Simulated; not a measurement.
TePdSe, 3 atoms in the cell. It takes space group P3m1 (No. 156, trigonal). Conventional cell: a = 3.927 Å, b = 3.927 Å, c = 5.029 Å, α = 90.00°, β = 90.00°, γ = 120.00°. Te (site symmetry 3m) has 3 Pd at 2.66 Å as nearest neighbours. Pd (site symmetry 3m) has 3 Se at 2.60 Å and 3 Te at 2.66 Å as nearest neighbours. Se (site symmetry 3m) is surrounded by 3 Pd at 2.60 Å. The cell comes from a database or a generator and needn't be the stable form of this composition.

* Program: an electronic-structure code
* Task: single point
* Functional: PBEsol
* Potentials or basis: built-in PAW
* Cutoff: 420 eV (not typed: the program's choice for these potentials)
* k mesh: 8 × 8 × 5
* Occupations: fermi-dirac, width 0.05 eV
* Spin: no spin polarisation

Potentials or basis: built-in PAW.

Command:

```bash
$ dft run input.yaml --threads 2 --pin off --max-ram 5632MiB --backend cpu --events-out ev --progress --plain --runs-dir out
```

Hardware: 2 threads of Intel(R) Xeon(R) Platinum 8259CL CPU @ 2.50GHz (Skylake/Cascade Lake), with other jobs on the host.

Q: Estimate the wall time of this run.

A: It took 4.6 s on 2 threads of Intel(R) Xeon(R) Platinum 8259CL CPU @ 2.50GHz (Skylake/Cascade Lake), on a shared host, peak memory 0.43 GiB. Counts: scf iterations 7, plane waves 1325, k points 40, bands 30.
